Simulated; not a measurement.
# Na3Cl2: trial inputs

The task: vary one input for Na3Cl2 at random, run each variation, and where one fails, undo its changes one group at a time.

Method: DFT PBE, scalar-relativistic, plane waves, PAW for the reference; the trials change it, as their inputs show.

5 further runs of the same task are left out: 3 that didn't finish, 2 set aside as unsound or not needed.

### Step 1. The structure to begin with

The structure is orthorhombic, space group Cmmm (No. 65). Conventional cell: a = 3.520 Å, b = 20.341 Å, c = 3.528 Å, α = 90.00°, β = 90.00°, γ = 90.00°. Na (site symmetry mmm) is surrounded by 8 Cl at 3.05 Å and 6 Na at 3.44 to 3.53 Å. Na (site symmetry m2m) is surrounded by 4 Cl at 3.00 Å and 5 Na at 3.44 to 3.53 Å. Cl (site symmetry m2m) is surrounded by 8 Na at 3.00 to 3.05 Å.

Structure file:

```
Na Cl
1.0
     1.75995  -10.17026    0.00000
     1.75995   10.17026    0.00000
     0.00000    0.00000    3.52764
Na Cl
3 2
Direct
  0.50000 0.50000 0.00000
  0.33101 0.66899 0.00000
  0.66899 0.33101 0.00000
  0.91340 0.08660 0.50000
  0.08660 0.91340 0.50000
```

The structure comes from the Materials Project (structure only); it is used as listed.

### Step 2. Reference input and run

The input, input.yaml:

```yaml
crystal:
  lattice:
    - [1.759951, -10.170256, 0.0]
    - [1.759951, 10.170256, 0.0]
    - [0.0, 0.0, 3.527636]
  atoms:
    - { symbol: Na, position: [0.5, 0.5, 0.0] }
    - { symbol: Na, position: [0.331011, 0.668989, 0.0] }
    - { symbol: Na, position: [0.668989, 0.331011, 0.0] }
    - { symbol: Cl, position: [0.913402, 0.086598, 0.5] }
    - { symbol: Cl, position: [0.086598, 0.913402, 0.5] }
basis:
  ecutwfc: 420
kpoints:
  mp_grid: { grid: [4, 4, 4] }
hamiltonian:
  xc: pbe
scf:
  occupations: { method: gaussian, width: 0.1 }
output:
  forces: true
  stress: true
  eigenvalues: true
```

Launch:

```bash
> dft run input.yaml --threads 1 --pin off --max-ram 1331MiB --backend cpu --events-out ev --progress --plain --runs-dir out
```

The log of the run, cut to the lines that bear on the results:

```text
Warning: RAYON_NUM_THREADS=1 ignored (pool sized by the plan → 1); use --threads N
[...]
Pseudopotentials: kind: paw
Pseudopotential: Na, paw, valence charge 9, recommended cutoff 420 eV (normal), Na.paw
Pseudopotential: Cl, paw, valence charge 7, recommended cutoff 420 eV (normal), Cl.paw
Functional definition: PBE
[...]
Crystal: 5 atoms, lattice volume = 126.283 Å³
Basis set: ecut = 420 eV, 2443 PW (Γ), FFT grids on a1+a2, a2, a3, exchange–correlation on 48×144×48 points (8 copies of the dense FFT grid, shifted against one another)
Bands: 26, of which v1, the nominal top of the filled ones, is band 21 counted from 1 (20 counted from 0)
Symmetry: 8 space group operations
Space group: Cmmm (ITA 65), of the structure as read, at distance tolerance 5.0e-5 Å
k-points: 21 of 64
[...]
SCF iter   1: F=—  HF=-6624.714482 eV  |F-HF|=—  |Δ(HF+E_count)|=         —  Δρ=2.01e-3  dr2=2.33e-2  ethr=1.77e-3  ⟨swp⟩=6.1  Hψ=2276  notcnv=0
[...]
SCF iter   7: F=-6624.704928 eV  HF=-6624.704928 eV  |F-HF|=1.04e-8  |Δ(HF+E_count)|=   8.94e-8  Δρ=3.54e-6  dr2=2.60e-8  ethr=2.44e-10  ⟨swp⟩=6.3  Hψ=2007  notcnv=0
[...]
SCF converged after 7 iterations
Free energy (F): -6624.704928 eV
[...]
E sigma→0 (E₀):  -6624.700132 eV
Entropy (-TS):   -0.009592 eV (-1.918 meV/atom)
Fermi energy:    4.293547 eV
[...]
--- Forces (eV/Å), atoms counted from 1 ---
  atom   1  Na     0.00000000     0.00000000     0.00000000
  atom   2  Na     0.00000000    -0.00516084     0.00000000
  atom   3  Na     0.00000000     0.00516084     0.00000000
  atom   4  Cl     0.00000000    -0.01423653     0.00000000
  atom   5  Cl     0.00000000     0.01423653     0.00000000
[...]
--- Stress (GPa, compression-positive) ---
        0.198997       0.000000       0.000000
        0.000000       0.162684       0.000000
        0.000000       0.000000      -0.114249
  P = ⅓ Tr σ = 0.0825 GPa (0.825 kbar)
--- Band table (eV; the first three rows and the last of 21) ---
  k-point 0: bands = ["-49.3630", "-48.9307", "-48.9301", "-21.2841", "-21.2590", "-21.2586", "-20.8506", "-20.8373", "-20.8361", "-20.8350", "-20.8346", "-20.8336", "-12.3970", "-12.2269", "-1.6139", "-0.4233", "0.4010", "0.4189", "0.5162", "0.5332", "2.6751", "5.9549", "6.1075", [...]
[...]
```

Run time: 3.6 s. Hardware: 1 thread of an Arm CPU, shared host; peak memory 0.34 GiB.

Read-out: -1324.9400 eV/atom at zero smearing, pressure 0.08 GPa, largest force 0.014 eV/Å and no gap on the mesh.

Settings here are deliberately varied, not converged. Energies are extrapolated to zero smearing. Many trials also carry a cap on SCF cycles, which stays when other changes are undone.

### Step 3. Trial 1

input.yaml, as its differences from that of step 2:

```diff
@@ -2,5 +2,5 @@
   lattice:
-    - [1.759951, -10.170256, 0.0]
-    - [1.759951, 10.170256, 0.0]
-    - [0.0, 0.0, 3.527636]
+    - [1.822251163, -10.5302709135, 0.0]
+    - [1.822251163, 10.5302709135, 0.0]
+    - [0.0, 0.0, 3.6525101005]
   atoms:
@@ -19,2 +19,3 @@
   occupations: { method: gaussian, width: 0.1 }
+  n_extra_bands: 3
 output:
```

Launch:

```bash
> dft run input.yaml --threads 1 --pin off --max-ram 1331MiB --backend cpu --events-out ev --progress --plain --runs-dir out
```

The log of the run, cut to the lines that bear on the results:

```text
Warning: RAYON_NUM_THREADS=1 ignored (pool sized by the plan → 1); use --threads N
[...]
scf.n_extra_bands = 3 over 21 filled bands (N_el = 41.0): the run solves 24 bands
[...]
Pseudopotentials: kind: paw
Pseudopotential: Na, paw, valence charge 9, recommended cutoff 420 eV (normal), Na.paw
Pseudopotential: Cl, paw, valence charge 7, recommended cutoff 420 eV (normal), Cl.paw
Functional definition: PBE
[...]
Crystal: 5 atoms, lattice volume = 140.175 Å³
Basis set: ecut = 420 eV, 2725 PW (Γ), FFT grids on a1+a2, a2, a3, exchange–correlation on 50×144×50 points (8 copies of the dense FFT grid, shifted against one another)
Bands: 24, of which v1, the nominal top of the filled ones, is band 21 counted from 1 (20 counted from 0)
Symmetry: 8 space group operations
Space group: Cmmm (ITA 65), of the structure as read, at distance tolerance 5.2e-5 Å
k-points: 21 of 64
[...]
SCF iter   1: F=—  HF=-6624.644855 eV  |F-HF|=—  |Δ(HF+E_count)|=         —  Δρ=1.79e-3  dr2=2.32e-2  ethr=1.77e-3  ⟨swp⟩=6.0  Hψ=2009  notcnv=0
[...]
SCF iter   7: F=-6624.635698 eV  HF=-6624.635698 eV  |F-HF|=1.54e-8  |Δ(HF+E_count)|=   3.24e-8  Δρ=3.75e-6  dr2=4.16e-8  ethr=2.44e-10  ⟨swp⟩=5.4  Hψ=2049  notcnv=0
[...]
SCF converged after 7 iterations
Free energy (F): -6624.635698 eV
[...]
E sigma→0 (E₀):  -6624.630656 eV
Entropy (-TS):   -0.010085 eV (-2.017 meV/atom)
Fermi energy:    3.514783 eV
[...]
--- Forces (eV/Å), atoms counted from 1 ---
  atom   1  Na     0.00000000     0.00000000     0.00000000
  atom   2  Na     0.00000000    -0.10229762     0.00000000
  atom   3  Na     0.00000000     0.10229762     0.00000000
  atom   4  Cl     0.00000000    -0.02042494     0.00000000
  atom   5  Cl     0.00000000     0.02042494     0.00000000
[...]
--- Stress (GPa, compression-positive) ---
       -1.459084       0.000000       0.000000
        0.000000      -1.425871       0.000000
        0.000000       0.000000      -1.676488
  P = ⅓ Tr σ = -1.5205 GPa (-15.205 kbar)
--- Band table (eV; the first three rows and the last of 21) ---
[... band rows left out ...]
[...]
```

It took 4.3 s on 1 thread of an Arm CPU, shared host; peak memory 0.35 GiB.

The run converges in 7 SCF iterations on 21 irreducible k-points: energy 13.9 meV per atom above the reference, pressure -1.52 GPa, largest force 0.102 eV/Å, no gap on the mesh.

### Step 4. Trial 2

input.yaml, as its differences from that of step 2:

```diff
@@ -11,2 +11,3 @@
     - { symbol: Cl, position: [0.086598, 0.913402, 0.5] }
+total_charge: 41
 basis:
@@ -19,2 +20,5 @@
   occupations: { method: gaussian, width: 0.1 }
+  mixing: { beta: 0.35, preconditioner: ldos }
+  initial_density: { chi_scale: 0, normalization: atom }
+  max_iter: 93
 output:
```

Launch:

```bash
> dft run input.yaml --threads 1 --pin off --max-ram 1331MiB --backend cpu --events-out ev --progress --plain --runs-dir out
```

The log of the run:

```text
Error: inconsistent input (total_charge): 41 leaves 0.000 electrons of the 41 valence electrons — a charged cell must keep at least one electron
```

It took 0.04 s on 1 thread, shared host; peak memory 0.07 GiB.

The program refuses the input.

### Step 5. Trial 2, with the charge set back

input.yaml, as its differences from that of step 4:

```diff
@@ -11,3 +11,2 @@
     - { symbol: Cl, position: [0.086598, 0.913402, 0.5] }
-total_charge: 41
 basis:
```

Launch:

```bash
> dft run input.yaml --threads 1 --pin off --max-ram 1331MiB --backend cpu --events-out ev --progress --plain --runs-dir out
```

The log of the run, cut to the lines that bear on the results:

```text
[...]
SCF converged after 9 iterations
Free energy (F): -6624.704928 eV
[...]
E sigma→0 (E₀):  -6624.700132 eV
Entropy (-TS):   -0.009592 eV (-1.918 meV/atom)
Fermi energy:    4.293878 eV
[...]
--- Forces (eV/Å), atoms counted from 1 ---
  atom   1  Na    -0.00000000     0.00000000     0.00000000
  atom   2  Na     0.00000000    -0.00507195     0.00000000
  atom   3  Na     0.00000000     0.00507195     0.00000000
  atom   4  Cl     0.00000000    -0.01427759     0.00000000
  atom   5  Cl     0.00000000     0.01427759     0.00000000
[...]
--- Stress (GPa, compression-positive) ---
        0.199068       0.000000       0.000000
        0.000000       0.162854       0.000000
        0.000000       0.000000      -0.114232
  P = ⅓ Tr σ = 0.0826 GPa (0.826 kbar)
--- Band table (eV; the first three rows and the last of 21) ---
  k-point 0: bands = ["-49.3634", "-48.9303", "-48.9297", "-21.2845", "-21.2594", "-21.2590", "-20.8502", "-20.8369", "-20.8357", "-20.8346", "-20.8342", "-20.8333", "-12.3973", "-12.2271", "-1.6141", "-0.4235", "0.4008", "0.4186", "0.5160", "0.5330", "2.6754", "5.9547", "6.1075", [...]
[...]
```

Wall time 4.5 s (1 thread of an Arm CPU, shared host); peak memory 0.32 GiB.

The run converges in 9 SCF iterations on 21 irreducible k-points: the reference's energy to 0.01 meV per atom, pressure 0.08 GPa, largest force 0.014 eV/Å, no gap on the mesh.

### Step 6. Trial 3

input.yaml, as its differences from that of step 2:

```diff
@@ -14,7 +14,7 @@
 kpoints:
-  mp_grid: { grid: [4, 4, 4] }
+  mp_grid: { grid: [1, 1, 1], shift: [0.99, 0.55, 0.44] }
 hamiltonian:
-  xc: pbe
+  xc: pbesol
 scf:
-  occupations: { method: gaussian, width: 0.1 }
+  occupations: { method: methfessel_paxton, width: 0.089 }
 output:
```

Launch:

```bash
> dft run input.yaml --threads 1 --pin off --max-ram 1331MiB --backend cpu --events-out ev --progress --plain --runs-dir out
```

The log of the run, cut to the lines that bear on the results:

```text
[...]
SCF converged after 9 iterations
Stability not checked: this state was not tested for a lower state beside it, because cold or Methfessel-Paxton smearing, or corrected tetrahedra, fill the levels in a way that the test cannot read (fill_not_monotonic; see scf.lower_state_search)
Free energy (F): -6555.141655 eV
[...]
E sigma→0 (E₀):  -6555.135378 eV
Entropy (-TS):   -0.025106 eV (-5.021 meV/atom)
Fermi energy:    6.508243 eV
[...]
--- Forces (eV/Å), atoms counted from 1 ---
  atom   1  Na     0.00000000     0.00000000     0.00000000
  atom   2  Na     0.01091601    -0.69643327    -0.00749484
  atom   3  Na    -0.01091601     0.69643327     0.00749484
  atom   4  Cl    -0.09479200     0.27274909     0.09635766
  atom   5  Cl     0.09479200    -0.27274909    -0.09635766
[...]
--- Stress (GPa, compression-positive) ---
       -2.482578       0.144512      -4.385612
        0.144512      -5.650153      -0.105869
       -4.385612      -0.105869      -2.616741
  P = ⅓ Tr σ = -3.5832 GPa (-35.832 kbar)
--- Band table (eV) ---
  k-point 0: bands = ["-48.9441", "-48.9441", "-48.8468", "-21.0543", "-21.0541", "-21.0298", "-21.0296", "-21.0222", "-21.0200", "-20.9342", "-20.9331", "-20.9220", "-11.5627", "-11.4351", "-1.0717", "-1.0015", "-0.8670", "-0.8005", "-0.3110", "0.5682", "6.5082", "7.0607", "7.3829", [...]
```

It took 0.86 s on 1 thread of an Arm CPU, shared host; peak memory 0.27 GiB.

The run converges in 9 SCF iterations on 1 irreducible k-points: pressure -3.58 GPa, largest force 0.697 eV/Å, no gap on the mesh.

[end of part 1 of 2]
